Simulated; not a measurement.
# BaZn5: a trial structure relaxed, part 2 of 3

Aim: relax BaZn5 from this start, structure listed in a database for this formula (Cmcm, No. 63), and see where it ends.

DFT PBE, scalar-relativistic, plane waves, PAW. Earlier steps stand in the parts before.

## (3) Relaxing cell and atoms

File input.yaml:

```yaml
crystal:
  lattice:
    - [5.397043657, -4.1425139963, 0.0]
    - [5.397043657, 4.1425139963, 0.0]
    - [0.0, 0.0, 5.30989066]
  atoms:
    - { symbol: Ba, position: [0.33565091, 0.66434909, 0.25] }
    - { symbol: Ba, position: [0.66434909, 0.33565091, 0.75] }
    - { symbol: Zn, position: [0.20205511, 0.20205511, 0.5] }
    - { symbol: Zn, position: [0.79794489, 0.79794489, 0.0] }
    - { symbol: Zn, position: [0.07976116, 0.92023884, 0.75] }
    - { symbol: Zn, position: [0.92023884, 0.07976116, 0.25] }
    - { symbol: Zn, position: [0.46651791, 0.92166722, 0.75] }
    - { symbol: Zn, position: [0.53348209, 0.07833278, 0.25] }
    - { symbol: Zn, position: [0.07833278, 0.53348209, 0.75] }
    - { symbol: Zn, position: [0.92166722, 0.46651791, 0.25] }
    - { symbol: Zn, position: [0.20205511, 0.20205511, 0.0] }
    - { symbol: Zn, position: [0.79794489, 0.79794489, 0.5] }
basis:
  ecutwfc: 420
kpoints:
  mp_grid: { grid: [6, 6, 8] }
hamiltonian:
  xc: pbe
scf:
  occupations: { method: gaussian, width: 0.1 }
output:
  forces: true
  stress: true
  eigenvalues: true
relax:
  adjacent_minimum: "off"
  f_tol: 0.01
  max_steps: 80
  cell: { stress_tol: 0.05 }
```

Command:

```
$ dft run input.yaml --threads 1 --pin off --max-ram 2560MiB --backend cpu --events-out ev --progress --plain --runs-dir out
```

Output:

```text
Warning: RAYON_NUM_THREADS=1 ignored (pool sized by the plan → 1); use --threads N
Engine: dft, aarch64-unknown-linux-gnu
Pseudopotentials: kind: paw
Pseudopotential: Ba, paw, valence charge 10, recommended cutoff 420 eV (normal), Ba.paw
Pseudopotential: Zn, paw, valence charge 12, recommended cutoff 420 eV (normal), Zn.paw
Functional definition: PBE
  parameter kappa = 0.804
  parameter beta = 0.06672455060314922
  exchange = pbe_x(kappa = kappa, mu = beta*pi^2/3)
  correlation = pbe_c(beta = beta)
Crystal: 12 atoms, lattice volume = 237.430 Å³
Basis set: ecut = 420 eV, 4651 PW (Γ), exchange–correlation on 96×96×72 points (8 copies of the dense FFT grid, shifted against one another)
Bands: 84, of which v1, the nominal top of the filled ones, is band 70 counted from 1 (69 counted from 0)
Symmetry: 8 space group operations
Space group: Cmcm (ITA 63), of the structure as read, at distance tolerance 6.2e-5 Å
k-points: 65 of 288
Non-local potential: Ba, projectors of the file, l = 0: 3, l = 1: 2, l = 2: 2, l = 3: 2
Non-local potential: Zn, projectors of the file, l = 0: 2, l = 1: 2, l = 2: 3, l = 3: 1
PAW form: soft (Blöchl's): semilocal exchange-correlation on the pseudo side does not see the compensation charge
PAW one-centre angular grid: Ba, 194 points (default); XC on 64 Gauss nodes
PAW one-centre angular grid: Zn, 590 points (default); XC on 64 Gauss nodes
Initial density: superposition of atomic densities (neutral atoms: chi_scale 0, normalization atom), corrected by the library's trained network
Initial wavefunctions: pseudopotential atomic-orbital guess
Functional: x = pbe(κ = 0.804, μ = 0.2195149727645171), c = pbe(β = 0.06672455060314922)
SCF iter   1: F=—  HF=-45092.090824 eV  |F-HF|=—  |Δ(HF+E_count)|=         —  Δρ=2.06e-3  dr2=2.12e-2  ethr=1.77e-3  ⟨swp⟩=8.9  Hψ=26423  notcnv=0  defer=57
preconditioner: auto → Kerker (q_TF=auto, 2.498 Å⁻¹)  [metal: Δε(μ)=0.012 eV  Ē_g=10.478 eV  σ=0.100 eV  W_gap=0.07  n_scr=58 (ndim 8)  ℏωp=28.5 eV  f_vac=0.000  D(μ)=4.15/eV (n_scr^D=22)]
SCF iter   2: F=—  HF=-45092.086456 eV  |F-HF|=—  |Δ(HF+E_count)|=   4.37e-3  Δρ=1.18e-3  dr2=9.17e-3  ethr=1.51e-5  ⟨swp⟩=2.5  Hψ=10722  notcnv=0  defer=76
SCF iter   3: F=—  HF=-45092.085529 eV  |F-HF|=—  |Δ(HF+E_count)|=   9.26e-4  Δρ=1.13e-3  dr2=3.28e-3  ethr=6.55e-6  ⟨swp⟩=2.0  Hψ=9030  notcnv=0  defer=76
SCF iter   4: F=—  HF=-45092.084311 eV  |F-HF|=—  |Δ(HF+E_count)|=   1.22e-3  Δρ=2.75e-4  dr2=1.81e-4  ethr=2.35e-6  ⟨swp⟩=2.0  Hψ=9049  notcnv=0  defer=76
SCF iter   5: F=—  HF=-45092.084294 eV  |F-HF|=—  |Δ(HF+E_count)|=   1.66e-5  Δρ=1.17e-4  dr2=3.45e-5  ethr=1.29e-7  ⟨swp⟩=2.9  Hψ=9420  notcnv=0  defer=76
SCF iter   6: F=—  HF=-45092.084272 eV  |F-HF|=—  |Δ(HF+E_count)|=   2.17e-5  Δρ=5.82e-5  dr2=5.15e-6  ethr=2.46e-8  ⟨swp⟩=2.0  Hψ=9439  notcnv=0  defer=76
SCF iter   7: F=—  HF=-45092.084270 eV  |F-HF|=—  |Δ(HF+E_count)|=   1.95e-6  Δρ=3.04e-5  dr2=1.83e-6  ethr=3.68e-9  ⟨swp⟩=2.0  Hψ=9043  notcnv=0  defer=76
SCF iter   8: F=—  HF=-45092.084270 eV  |F-HF|=—  |Δ(HF+E_count)|=   1.24e-7  Δρ=9.11e-6  dr2=2.42e-7  ethr=1.31e-9  ⟨swp⟩=2.1  Hψ=8440  notcnv=0  defer=76
SCF iter   9: F=-45092.084270 eV  HF=-45092.084270 eV  |F-HF|=2.41e-9  |Δ(HF+E_count)|=   2.89e-9  Δρ=1.72e-6  dr2=1.27e-8  ethr=7.14e-11  ⟨swp⟩=10.4  Hψ=27409  notcnv=0
SCF 1 converged in 9 iterations: F = -45092.084270 eV  dr2 = 1.27e-8
relax step   1: F+E_penalty+E_count = -45092.08427021 eV  Δ(F+E_penalty+E_count) = +0.000e0 eV  max|allowed force component| = 7.311e-2 eV/Å  Δτ_max = 0.0000 Å  P = +1.743 GPa  Ω = 237.430 Å³  (9 SCF iters, dr2 threshold 1.00e-7 eV, accepted)
Crystal: 12 atoms, lattice volume = 242.389 Å³
Basis set: ecut = 420 eV, 4755 PW (Γ), exchange–correlation on 96×96×72 points (8 copies of the dense FFT grid, shifted against one another)
Initial density: handed on by an earlier stage of this run
Initial wavefunctions: those handed on with the density
iter 1 solved again at ethr=2.45e-5 eV; its pass at ethr=3.10e-3 eV (dr2=3.43e-2 eV) is discarded
SCF iter   1: F=—  HF=-45092.132768 eV  |F-HF|=—  |Δ(HF+E_count)|=         —  Δρ=2.74e-3  dr2=3.31e-2  ethr=2.45e-5  ⟨swp⟩=2.0  Hψ=24938  notcnv=0
preconditioner: auto → Kerker (q_TF=auto, 2.490 Å⁻¹)  [metal: Δε(μ)=0.014 eV  Ē_g=10.439 eV  σ=0.100 eV  W_gap=0.08  n_scr=58 (ndim 8)  ℏωp=28.2 eV  f_vac=0.000  D(μ)=4.16/eV (n_scr^D=22)]
SCF iter   2: F=—  HF=-45092.127683 eV  |F-HF|=—  |Δ(HF+E_count)|=   5.09e-3  Δρ=8.78e-4  dr2=1.00e-2  ethr=2.36e-5  ⟨swp⟩=2.1  Hψ=8881  notcnv=0
SCF iter   3: F=—  HF=-45092.125791 eV  |F-HF|=—  |Δ(HF+E_count)|=   1.89e-3  Δρ=8.16e-4  dr2=6.30e-3  ethr=7.17e-6  ⟨swp⟩=2.4  Hψ=9035  notcnv=0
SCF iter   4: F=—  HF=-45092.124369 eV  |F-HF|=—  |Δ(HF+E_count)|=   1.42e-3  Δρ=3.46e-4  dr2=4.29e-4  ethr=4.50e-6  ⟨swp⟩=3.0  Hψ=9886  notcnv=0
SCF iter   5: F=—  HF=-45092.124308 eV  |F-HF|=—  |Δ(HF+E_count)|=   6.10e-5  Δρ=8.45e-5  dr2=3.53e-5  ethr=3.07e-7  ⟨swp⟩=3.0  Hψ=9986  notcnv=0
SCF iter   6: F=—  HF=-45092.124317 eV  |F-HF|=—  |Δ(HF+E_count)|=   9.64e-6  Δρ=9.67e-5  dr2=1.49e-5  ethr=2.52e-8  ⟨swp⟩=2.0  Hψ=9740  notcnv=0
SCF iter   7: F=—  HF=-45092.124312 eV  |F-HF|=—  |Δ(HF+E_count)|=   5.68e-6  Δρ=3.70e-5  dr2=2.70e-6  ethr=1.06e-8  ⟨swp⟩=2.0  Hψ=9488  notcnv=0
SCF iter   8: F=-45092.124312 eV  HF=-45092.124312 eV  |F-HF|=1.56e-8  |Δ(HF+E_count)|=   8.74e-8  Δρ=9.19e-6  dr2=3.08e-7  ethr=8.57e-10  ⟨swp⟩=7.3  Hψ=25790  notcnv=0
SCF 2 converged in 8 iterations: F = -45092.124312 eV  dr2 = 3.08e-7
relax step   2: F+E_penalty+E_count = -45092.12431164 eV  Δ(F+E_penalty+E_count) = -4.004e-2 eV  max|allowed force component| = 3.506e-2 eV/Å  Δτ_max = 0.0147 Å  P = +0.576 GPa  Ω = 242.389 Å³  energy of the carried Pulay correction = -1.892e-3 eV  (8 SCF iters, dr2 threshold 1.20e-6 eV, accepted)
Crystal: 12 atoms, lattice volume = 245.097 Å³
Basis set: ecut = 420 eV, 4805 PW (Γ), exchange–correlation on 96×96×72 points (8 copies of the dense FFT grid, shifted against one another)
iter 1 solved again at ethr=1.52e-5 eV; its pass at ethr=3.10e-3 eV (dr2=2.13e-2 eV) is discarded
SCF iter   1: F=—  HF=-45092.137378 eV  |F-HF|=—  |Δ(HF+E_count)|=         —  Δρ=1.78e-3  dr2=2.04e-2  ethr=1.52e-5  ⟨swp⟩=1.7  Hψ=25203  notcnv=0
preconditioner: auto → Kerker (q_TF=auto, 2.485 Å⁻¹)  [metal: Δε(μ)=0.015 eV  Ē_g=10.374 eV  σ=0.100 eV  W_gap=0.08  n_scr=58 (ndim 8)  ℏωp=28.1 eV  f_vac=0.000  D(μ)=4.21/eV (n_scr^D=22)]
SCF iter   2: F=—  HF=-45092.134693 eV  |F-HF|=—  |Δ(HF+E_count)|=   2.69e-3  Δρ=7.84e-4  dr2=7.98e-3  ethr=1.46e-5  ⟨swp⟩=2.0  Hψ=9464  notcnv=0
SCF iter   3: F=—  HF=-45092.133493 eV  |F-HF|=—  |Δ(HF+E_count)|=   1.20e-3  Δρ=7.12e-4  dr2=3.74e-3  ethr=5.70e-6  ⟨swp⟩=2.8  Hψ=9718  notcnv=0
SCF iter   4: F=—  HF=-45092.132614 eV  |F-HF|=—  |Δ(HF+E_count)|=   8.80e-4  Δρ=2.55e-4  dr2=2.44e-4  ethr=2.67e-6  ⟨swp⟩=2.4  Hψ=9249  notcnv=0
SCF iter   5: F=—  HF=-45092.132582 eV  |F-HF|=—  |Δ(HF+E_count)|=   3.21e-5  Δρ=6.49e-5  dr2=1.92e-5  ethr=1.74e-7  ⟨swp⟩=2.1  Hψ=9860  notcnv=0
SCF iter   6: F=—  HF=-45092.132586 eV  |F-HF|=—  |Δ(HF+E_count)|=   4.21e-6  Δρ=6.99e-5  dr2=8.52e-6  ethr=1.37e-8  ⟨swp⟩=2.0  Hψ=9965  notcnv=0
SCF iter   7: F=—  HF=-45092.132584 eV  |F-HF|=—  |Δ(HF+E_count)|=   2.06e-6  Δρ=3.51e-5  dr2=2.42e-6  ethr=6.08e-9  ⟨swp⟩=2.0  Hψ=9491  notcnv=0
SCF iter   8: F=-45092.132584 eV  HF=-45092.132584 eV  |F-HF|=5.57e-8  |Δ(HF+E_count)|=   1.30e-7  Δρ=8.12e-6  dr2=2.25e-7  ethr=8.57e-10  ⟨swp⟩=7.2  Hψ=25402  notcnv=0
SCF 3 converged in 8 iterations: F = -45092.132584 eV  dr2 = 2.25e-7
relax step   3: F+E_penalty+E_count = -45092.13258362 eV  Δ(F+E_penalty+E_count) = -8.272e-3 eV  max|allowed force component| = 1.177e-2 eV/Å  Δτ_max = 0.0217 Å  P = +0.025 GPa  Ω = 245.097 Å³  energy of the carried Pulay correction = -2.909e-3 eV  (8 SCF iters, dr2 threshold 1.20e-6 eV, accepted)
[... 13 lines left out ...]
relax step   4: F+E_penalty+E_count = -45092.13306540 eV  Δ(F+E_penalty+E_count) = -4.818e-4 eV  max|allowed force component| = 1.496e-2 eV/Å  Δτ_max = 0.0163 Å  P = +0.025 GPa  Ω = 244.914 Å³  energy of the carried Pulay correction = -2.840e-3 eV  (8 SCF iters, dr2 threshold 2.92e-8 eV, accepted)
[... 13 lines left out ...]
relax step   5: F+E_penalty+E_count = -45092.13324760 eV  Δ(F+E_penalty+E_count) = -1.822e-4 eV  max|allowed force component| = 1.386e-3 eV/Å  Δτ_max = 0.0083 Å  P = +0.002 GPa  Ω = 245.086 Å³  energy of the carried Pulay correction = -2.904e-3 eV  (8 SCF iters, dr2 threshold 1.40e-8 eV, accepted)
Initial wavefunctions: pseudopotential atomic-orbital guess (no wavefunctions were taken with the density)
iter 1 solved again at ethr=3.79e-7 eV; its pass at ethr=3.10e-3 eV (dr2=5.30e-4 eV) is discarded
SCF iter   1: F=—  HF=-45092.132656 eV  |F-HF|=—  |Δ(HF+E_count)|=         —  Δρ=4.48e-4  dr2=1.21e-5  ethr=3.79e-7  ⟨swp⟩=3.0  Hψ=40507  notcnv=0
preconditioner: auto → Kerker (q_TF=auto, 2.485 Å⁻¹)  [metal: Δε(μ)=0.011 eV  Ē_g=10.337 eV  σ=0.100 eV  W_gap=0.06  n_scr=58 (ndim 8)  ℏωp=28.1 eV  f_vac=0.000  D(μ)=4.29/eV (n_scr^D=22)]
SCF iter   2: F=—  HF=-45092.135234 eV  |F-HF|=—  |Δ(HF+E_count)|=   2.58e-3  Δρ=2.38e-4  dr2=9.74e-6  ethr=8.64e-9  ⟨swp⟩=2.0  Hψ=9991  notcnv=0
SCF iter   3: F=—  HF=-45092.135981 eV  |F-HF|=—  |Δ(HF+E_count)|=   7.47e-4  Δρ=8.81e-5  dr2=4.88e-7  ethr=6.96e-9  ⟨swp⟩=2.1  Hψ=8845  notcnv=0
SCF iter   4: F=—  HF=-45092.136111 eV  |F-HF|=—  |Δ(HF+E_count)|=   1.30e-4  Δρ=4.88e-6  dr2=1.46e-8  ethr=3.49e-10  ⟨swp⟩=2.0  Hψ=9910  notcnv=0
SCF iter   5: F=—  HF=-45092.136111 eV  |F-HF|=—  |Δ(HF+E_count)|=   2.93e-7  Δρ=2.11e-6  dr2=3.11e-9  ethr=1.04e-11  ⟨swp⟩=2.0  Hψ=9564  notcnv=0
SCF iter   6: F=—  HF=-45092.136111 eV  |F-HF|=—  |Δ(HF+E_count)|=   2.05e-8  Δρ=1.42e-6  dr2=2.63e-9  ethr=2.22e-12  ⟨swp⟩=2.0  Hψ=9494  notcnv=0
SCF iter   7: F=—  HF=-45092.136111 eV  |F-HF|=—  |Δ(HF+E_count)|=   5.08e-9  Δρ=5.99e-7  dr2=1.25e-10  ethr=1.88e-12  ⟨swp⟩=2.0  Hψ=9446  notcnv=0
SCF iter   8: F=-45092.136111 eV  HF=-45092.136111 eV  |F-HF|=1.46e-11  |Δ(HF+E_count)|=   5.22e-9  Δρ=6.91e-8  dr2=2.05e-11  ethr=1.00e-12  ⟨swp⟩=4.5  Hψ=19987  notcnv=0
SCF 6 converged in 8 iterations: F = -45092.136111 eV  dr2 = 2.05e-11
relax step   6: F+E_penalty+E_count = -45092.13611104 eV  Δ(F+E_penalty+E_count) = -2.863e-3 eV  max|allowed force component| = 1.393e-3 eV/Å  Δτ_max = 0.0000 Å  P = +0.000 GPa  Ω = 245.086 Å³  stress off target by 9.12e-3 GPa  SCF on the basis re-selected at this cell (its energy is not comparable with the rows above)  (8 SCF iters)
basis re-selected at this cell: Δ(F+E_penalty+E_count) = -2.863e-3 eV, ΔP = -0.002 GPa vs the last step (what re-selecting the basis moved, of the pressure what is left beyond the Pulay correction that the steps carried, after the strain that the cell walked since its last selection, with what the two solves' SCF thresholds leave and, on support functions, any second-order correction that the steps lacked; it is no measure of the basis error at this ecutwfc). This SCF's stress stands 9.12e-3 GPa from its target on what of the cell is left free (relax.cell.stress_tol is 5.00e-2 GPa) and its largest allowed force component is 1.39e-3 eV/Å (relax.f_tol is 1.00e-2 eV/Å): within both
SCF converged after 8 iterations
Free energy (F): -45092.136111 eV
Harris-Foulkes:  -45092.136111 eV  (|F-HF|=1.46e-11)
Internal energy: -45092.114676 eV  (E = F + TS)
E sigma→0 (E₀):  -45092.125393 eV
Entropy (-TS):   -0.021435 eV (-1.786 meV/atom)
Fermi energy:    9.638555 eV
--- Per-component energies (eV) ---
  E_band       = 283.467376
  E_kinetic    = 1647.688062
  E_local      = -19437.161468  (includes V_loc(G=0)·N_el)
  E_nonlocal   = 6210.767030
  E_hartree    = 8318.693807
  E_xc         = -1714.828107
  E_vxc        = -799.286340  (∫ρ·V_xc dr)
  E_paw        = -28691.891476  (= ΣΔE_a)
  E_vpaw       = -3975.924072  (= ΣTr[D̂ρ^β])
  E_aug_tail   = -0.003684  (compensation charges beyond the density's cutoff)
  E_ewald      = -11425.378841
  E_smearing   = -0.021435  (= −TS)
  E_closure    = -0.000000  (closes the sum)
  Σ components = -45092.136111   (vs F -45092.136111, Δ=0.00e0)
--- Forces (eV/Å), atoms counted from 1 ---
  atom   1  Ba     0.00000000     0.00139314     0.00000000
  atom   2  Ba     0.00000000    -0.00139314     0.00000000
  atom   3  Zn     0.00000770    -0.00000000     0.00000000
  atom   4  Zn    -0.00000770    -0.00000000     0.00000000
  atom   5  Zn    -0.00000000     0.00008226     0.00000000
  atom   6  Zn     0.00000000    -0.00008226     0.00000000
  atom   7  Zn     0.00040310    -0.00018429     0.00000000
  atom   8  Zn    -0.00040310     0.00018429    -0.00000000
  atom   9  Zn    -0.00040310    -0.00018429    -0.00000000
  atom  10  Zn     0.00040310     0.00018429     0.00000000
  atom  11  Zn     0.00000770     0.00000000     0.00000000
  atom  12  Zn    -0.00000770     0.00000000    -0.00000000
  max |Σ_I F_I| component: 3.47e-17 eV/Å
--- Stress (GPa, compression-positive) ---
        0.004877       0.000000      -0.000000
        0.000000      -0.009122       0.000000
       -0.000000       0.000000       0.005182
  P = ⅓ Tr σ = 0.0003 GPa (0.003 kbar)
--- Band table (eV; the first three rows and the last of 65) ---
  k-point 0: bands = ["-18.2707", "-18.1997", "-3.7923", "-3.7142", "-3.5892", "-3.5119", "-3.4010", "-3.3905", "0.7190", "1.6688", "1.7389", "1.7604", "1.8547", "1.8748", "1.9317", "1.9725", "2.0541", "2.0983", "2.1078", "2.1160", "2.1431", "2.1654", "2.1874", "2.2098", "2.2556", "2.3201", "2.3242", "2.3767", "2.3935", "2.4103", "2.4240", "2.4281", "2.4419", "2.4782", "2.4889", "2.4920", "2.4971", "2.5083", "2.6129", "2.6278", "2.6475", "2.6839", "2.7055", "2.7151", "2.7155", "2.7623", "2.7850", "2.8012", "2.8321", "2.8391", "2.8794", "2.9093", "2.9110", "2.9471", "2.9785", "2.9793", "3.0087", "3.0235", "3.0626", "3.7146", "4.5467", "5.3606", "5.5989", "7.0602", "7.4126", "8.1319", "8.1755", "8.3471", "8.6968", "9.2866", "9.6988", "10.1064", "11.0092", "11.0704", "11.3805", "11.4615", "12.2637", "12.4841", "12.7664", "12.9979", "13.2151", "13.3189", "13.5126", "14.0289"]
  k-point 1: bands = ["-18.2678", "-18.2021", "-3.7920", "-3.7373", "-3.5842", "-3.5125", "-3.4011", "-3.3899", "0.7981", "1.6918", "1.7612", "1.7774", "1.8720", "1.8794", "1.9476", "1.9843", "2.0521", "2.0799", "2.1050", "2.1234", "2.1403", "2.1682", "2.2003", "2.2195", "2.2400", "2.3147", "2.3283", "2.3513", "2.3835", "2.3945", "2.4196", "2.4219", "2.4321", "2.4409", "2.4599", "2.5183", "2.5495", "2.5550", "2.5930", "2.6327", "2.6523", "2.6637", "2.7046", "2.7262", "2.7424", "2.7545", "2.7672", "2.7992", "2.8348", "2.8436", "2.8635", "2.8795", "2.8894", "2.9430", "2.9640", "2.9833", "3.0064", "3.0096", "3.0327", "3.8173", "4.6211", "5.0412", "5.6697", "7.0199", "7.1250", "7.5872", "8.3343", "8.4472", "8.8379", "9.4983", "9.6168", "10.3642", "10.7246", "11.2425", "11.4840", "11.7763", "12.3280", "12.9247", "12.9609", "13.2623", "13.3107", "13.5171", "13.6843", "14.0573"]
  k-point 2: bands = ["-18.2595", "-18.2093", "-3.7969", "-3.7836", "-3.5706", "-3.5152", "-3.4177", "-3.3746", "1.0148", "1.7476", "1.7530", "1.8703", "1.8845", "1.9390", "1.9919", "2.0063", "2.0374", "2.0511", "2.1180", "2.1416", "2.1417", "2.1748", "2.2040", "2.2112", "2.2372", "2.2895", "2.3117", "2.3320", "2.3574", "2.3940", "2.3943", "2.3982", "2.4076", "2.4120", "2.4573", "2.5438", "2.5826", "2.6016", "2.6099", "2.6239", "2.6644", "2.6913", "2.7035", "2.7073", "2.7480", "2.7543", "2.7602", "2.7736", "2.7973", "2.8246", "2.8436", "2.8712", "2.8827", "2.8969", "2.9235", "2.9778", "2.9779", "2.9804", "2.9989", "4.0915", "4.3522", "4.8283", "5.8776", "6.5763", "6.6461", "7.0712", "8.2793", "8.6600", "9.0343", "9.4782", "10.0038", "10.2691", "10.5057", "11.7099", "12.3884", "12.5322", "12.5914", "13.2385", "13.4084", "13.5343", "13.7797", "13.8318", "13.9252", "14.2224"]
  k-point 64: bands = ["-18.2335", "-18.2335", "-3.8357", "-3.8357", "-3.5544", "-3.5544", "-3.3870", "-3.3870", "1.6914", "1.6914", "1.8440", "1.8440", "1.9503", "1.9503", "2.0646", "2.0646", "2.0954", "2.0954", "2.1922", "2.1922", "2.2330", "2.2330", "2.2717", "2.2717", "2.2819", "2.2819", "2.3100", "2.3100", "2.3453", "2.3453", "2.3470", "2.3470", "2.4310", "2.4310", "2.4381", "2.4381", "2.5063", "2.5063", "2.5400", "2.5400", "2.6731", "2.6731", "2.6838", "2.6838", "2.6866", "2.6866", "2.7472", "2.7472", "2.8105", "2.8105", "2.8256", "2.8256", "2.9070", "2.9070", "2.9114", "2.9114", "3.0174", "3.0174", "3.6741", "3.6741", "3.9112", "3.9112", "5.4447", "5.4447", "7.2323", "7.2323", "9.5869", "9.5869", "10.1031", "10.1031", "10.2523", "10.2523", "11.2601", "11.2601", "11.8661", "11.8661", "12.1917", "12.1917", "12.4181", "12.4181", "13.4686", "13.4686", "13.4803", "13.4803"]
--- Relaxed structure (5 steps of the walk, 5 accepted, 1 SCFs on fresh bases) ---
  F+E_penalty+E_count = -45092.13611104 eV   max|allowed force component| = 1.393e-3 eV/Å   (the final SCF, on the basis selected at the relaxed cell)
  cell:  # Å, volume = 245.0856 Å³
    - [5.421685000774388, -4.221981889545811, -3.8279369212143505e-18]
    - [5.421685000774388, 4.221981889545811, -3.8279369212143536e-18]
    - [-3.766122306359776e-18, -1.6515088326891555e-33, 5.3534916597201505]
  atoms:
    - { symbol: Ba, position: [0.3312242047080015, 0.6687757952919984, 0.24999999999999994] }
    - { symbol: Ba, position: [0.6687757952919984, 0.3312242047080015, 0.7499999999999998] }
    - { symbol: Zn, position: [0.20476562302896154, 0.20476562302896154, 0.4999999999999999] }
    - { symbol: Zn, position: [0.7952343769710384, 0.7952343769710384, 3.0586661853733153e-19] }
    - { symbol: Zn, position: [0.07855992192605854, 0.9214400780739413, 0.7499999999999998] }
    - { symbol: Zn, position: [0.9214400780739413, 0.07855992192605854, 0.24999999999999994] }
    - { symbol: Zn, position: [0.4646898033897452, 0.9185784380559704, 0.7499999999999998] }
    - { symbol: Zn, position: [0.5353101966102548, 0.08142156194402964, 0.24999999999999994] }
    - { symbol: Zn, position: [0.08142156194402964, 0.5353101966102548, 0.7499999999999998] }
    - { symbol: Zn, position: [0.9185784380559704, 0.4646898033897452, 0.24999999999999994] }
    - { symbol: Zn, position: [0.20476562302896154, 0.20476562302896154, -3.0586661853733125e-19] }
    - { symbol: Zn, position: [0.7952343769710384, 0.7952343769710384, 0.4999999999999999] }
```

Run time: 14 min. Hardware: 1 thread of Arm Neoverse V1, shared host; peak memory 1.1 GiB.

Step by step:

```csv
step,E - E(step 1) (eV/cell),largest force component (eV/Å),pressure (GPa),volume (Å³)
1,0.0000,0.0731,1.74,237.43
2,-0.0400,0.0351,0.58,242.39
3,-0.0483,0.0118,0.02,245.10
4,-0.0488,0.0150,0.03,244.91
5,-0.0490,0.0014,0.00,245.09
6,-0.0518,0.0014,0.00,245.09
```

Step 1 is the start. Step 6 repeats the geometry before it on a plane-wave basis chosen anew for that cell, so its energy need not be comparable with the rows above.

Lengths and angles in the start's conventional setting:

|  | before | after | change |
| --- | --- | --- | --- |
| a (Å) | 10.794 | 10.843 | +0.5 % |
| b (Å) | 8.285 | 8.444 | +1.9 % |
| c (Å) | 5.310 | 5.353 | +0.8 % |
| volume (Å³/atom) | 19.79 | 20.42 | +3.2 % |
| shortest distance (Å) | 2.564 | 2.593 | +1.1 % |
| space group (0.01 Å) | Cmcm | Cmcm | same |

Forces and stress were held to the start's 8 operations: a distortion of lower symmetry was not tested.

[end of part 2 of 3]
